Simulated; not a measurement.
# Co3S4: a trial structure relaxed

Where does Co3S4 go from the start given, structure reported for this formula (Fd-3m, No. 227)?

Method: DFT PBE, scalar-relativistic, plane waves, PAW.

## 1. The starting structure

The structure is cubic, space group Fd-3m (No. 227). The conventional cell has a = 9.401 Å, b = 9.401 Å, c = 9.401 Å, α = 90.00°, β = 90.00°, γ = 90.00°. Co (site symmetry -43m) is surrounded by 4 S at 2.20 Å. Co (site symmetry -3m) has 6 S at 2.26 Å as nearest neighbours. S (site symmetry 3m) has 4 Co at 2.20 to 2.26 Å as nearest neighbours.

Structure file:

```
CELL_PARAMETERS angstrom
0.00000 4.70050 4.70050
4.70050 0.00000 4.70050
4.70050 4.70050 0.00000
ATOMIC_POSITIONS crystal
Co 0.50000 0.50000 0.50000
Co 0.75000 0.75000 0.75000
Co 0.12500 0.12500 0.12500
Co 0.62500 0.12500 0.12500
Co 0.12500 0.12500 0.62500
Co 0.12500 0.62500 0.12500
S 0.36500 0.36500 0.36500
S 0.34500 0.88500 0.88500
S 0.36500 0.36500 0.90500
S 0.88500 0.34500 0.88500
S 0.90500 0.36500 0.36500
S 0.88500 0.88500 0.88500
S 0.36500 0.90500 0.36500
S 0.88500 0.88500 0.34500
```

## 2. Probe: one point at the start

Contents of input.yaml:

```yaml
crystal:
  lattice:
    - [0.0, 4.7005, 4.7005]
    - [4.7005, 0.0, 4.7005]
    - [4.7005, 4.7005, 0.0]
  atoms:
    - { symbol: Co, position: [0.5, 0.5, 0.5], spin: 3.0 }
    - { symbol: Co, position: [0.75, 0.75, 0.75], spin: 3.0 }
    - { symbol: Co, position: [0.125, 0.125, 0.125], spin: 3.0 }
    - { symbol: Co, position: [0.625, 0.125, 0.125], spin: 3.0 }
    - { symbol: Co, position: [0.125, 0.125, 0.625], spin: 3.0 }
    - { symbol: Co, position: [0.125, 0.625, 0.125], spin: 3.0 }
    - { symbol: S, position: [0.365, 0.365, 0.365] }
    - { symbol: S, position: [0.345, 0.885, 0.885] }
    - { symbol: S, position: [0.365, 0.365, 0.905] }
    - { symbol: S, position: [0.885, 0.345, 0.885] }
    - { symbol: S, position: [0.905, 0.365, 0.365] }
    - { symbol: S, position: [0.885, 0.885, 0.885] }
    - { symbol: S, position: [0.365, 0.905, 0.365] }
    - { symbol: S, position: [0.885, 0.885, 0.345] }
basis:
  ecutwfc: 420
kpoints:
  mp_grid: { grid: [4, 4, 4] }
hamiltonian:
  xc: pbe
scf:
  occupations: { method: gaussian, width: 0.1 }
  lower_state_search: "off"
output:
  forces: true
  stress: true
  eigenvalues: true
  populations: true
magnetization:
  spin_polarized: true
```

Command:

```
$ dft run input.yaml --threads 1 --pin off --max-ram 2560MiB --backend cpu --events-out ev --progress --plain --runs-dir out
```

Log, shortened:

```text
Warning: RAYON_NUM_THREADS=1 ignored (pool sized by the plan → 1); use --threads N
[...]
Pseudopotentials: kind: paw
Pseudopotential: Co, paw, valence charge 17, recommended cutoff 420 eV (normal), Co.paw
Pseudopotential: S, paw, valence charge 6, recommended cutoff 420 eV (normal), S.paw
Functional definition: PBE
[...]
Crystal: 14 atoms, lattice volume = 207.712 Å³
Basis set: ecut = 420 eV, 4015 PW (Γ), exchange–correlation on 90×90×90 points (8 copies of the dense FFT grid, shifted against one another)
Bands: 101, of which v1, the nominal top of the filled ones, is band 75 counted from 1 (74 counted from 0)
Symmetry: 48 space group operations
Space group: Fd-3m (ITA 227), of the structure as read, at distance tolerance 5.9e-5 Å
Magnetic group: BNS 227.128 (UNI 1630), of the structure as read, at distance tolerance 5.9e-5 Å
k-points: 8 of 64
[...]
Starting moments: Σ|m| = 18 μB on 6 of 14 sites
[...]
SCF iter   1: F=—  HF=-37976.623449 eV  |F-HF|=—  |Δ(HF+E_count)|=         —  Δρ=1.67e-1 (↑9.74e-2 ↓1.67e-1)  dr2=1.81e1  dr2_m=3.18e1  M=6.444 μB ∫|m|=7.991 μB  β_m=0.30  ethr=3.10e-3  ⟨swp⟩=5.4  Hψ=6044  notcnv=0  defer=68
[...]
spin=Collinear: Kerker preconditioning applied to the charge; magnetization (m = ρ↑ − ρ↓) channel mixes plain (no charge-response kernel on spin).
[...]
spin-set hold released at iteration 2 (the charge has settled, or the pull on large starting moments outlasts its swing): the magnetisation degrees of freedom join the quasi-Newton model from the next iteration; the mixer history was flushed
[...]
WARN: the starting moments were not kept: the SCF closed with an absolute magnetisation of 1.2e-4 μB, where they sum to 18 μB in size (6 sites). That is at most 0.1 of that sum. Measured as dr2_m measures the in/out step, that magnetisation stands 1.0e-8 eV from none, at or under the [...]
SCF converged after 29 iterations
Magnetization: -0.0001 μB (75.0000 up, 75.0000 down)
Absolute magnetization: 0.0001 μB (∫|ρ↑−ρ↓|, with the PAW one-centre terms)
Spin contamination: 0.0000 ħ² per cell (⟨S²⟩ above its minimum at these occupations)
[...]
Free energy (F): -37979.551351 eV
[...]
E sigma→0 (E₀):  -37979.530665 eV
Entropy (-TS):   -0.041373 eV (-2.955 meV/atom)
Fermi energy:    10.907975 eV
[...]
--- Forces (eV/Å), atoms counted from 1 ---
  atom   1  Co    -0.00000000     0.00000000    -0.00000000
  atom   2  Co    -0.00000000     0.00000000    -0.00000000
  atom   3  Co     0.00000000    -0.00000000     0.00000000
  atom   4  Co     0.00000000    -0.00000000    -0.00000000
  atom   5  Co     0.00000000    -0.00000000     0.00000000
  atom   6  Co     0.00000000    -0.00000000    -0.00000000
  atom   7  S      0.35376365     0.35376365     0.35376365
  atom   8  S     -0.35376365     0.35376365     0.35376365
[...]
--- Stress (GPa, compression-positive) ---
       -3.511172       0.000000      -0.000000
        0.000000      -3.511172       0.000000
       -0.000000       0.000000      -3.511172
  P = ⅓ Tr σ = -3.5112 GPa (-35.112 kbar)
--- Band table (eV; the first three rows and the last of 16) ---
[...]
--- Löwdin populations: 14 sites ---
  site symbol       q [e]    m [muB]
     0     Co     16.4754    -0.0000
     1     Co     16.4754    -0.0000
     2     Co     16.4718    -0.0000
     3     Co     16.4718    -0.0000
     4     Co     16.4718    -0.0000
     5     Co     16.4718    -0.0000
     6      S      6.2067     0.0000
     7      S      6.2067     0.0000
     8      S      6.2067     0.0000
     9      S      6.2067     0.0000
    10      S      6.2067     0.0000
    11      S      6.2067     0.0000
    12      S      6.2067     0.0000
    13      S      6.2067     0.0000
  spilling = 0.010056 (of n_electrons = 150.000000)
```

Wall time 81 s (1 thread of Arm Neoverse V1, shared host); peak memory 0.67 GiB.

Per atom:

```
atom  Löwdin electrons
 Co1             16.48
 Co2             16.48
 Co3             16.47
 Co4             16.47
 Co5             16.47
 Co6             16.47
  S7              6.21
  S8              6.21
  S9              6.21
 S10              6.21
 S11              6.21
 S12              6.21
 S13              6.21
 S14              6.21
```

The Löwdin counts miss 1.51 of the 150 electrons, which the atomic orbitals do not span, so they are no charges.

Read-out: pressure -3.5 GPa, largest force 0.61 eV/Å, gap on this mesh none (metal). By this gap the next run takes a mesh of 8×8×8.

[end of part 1 of 2]
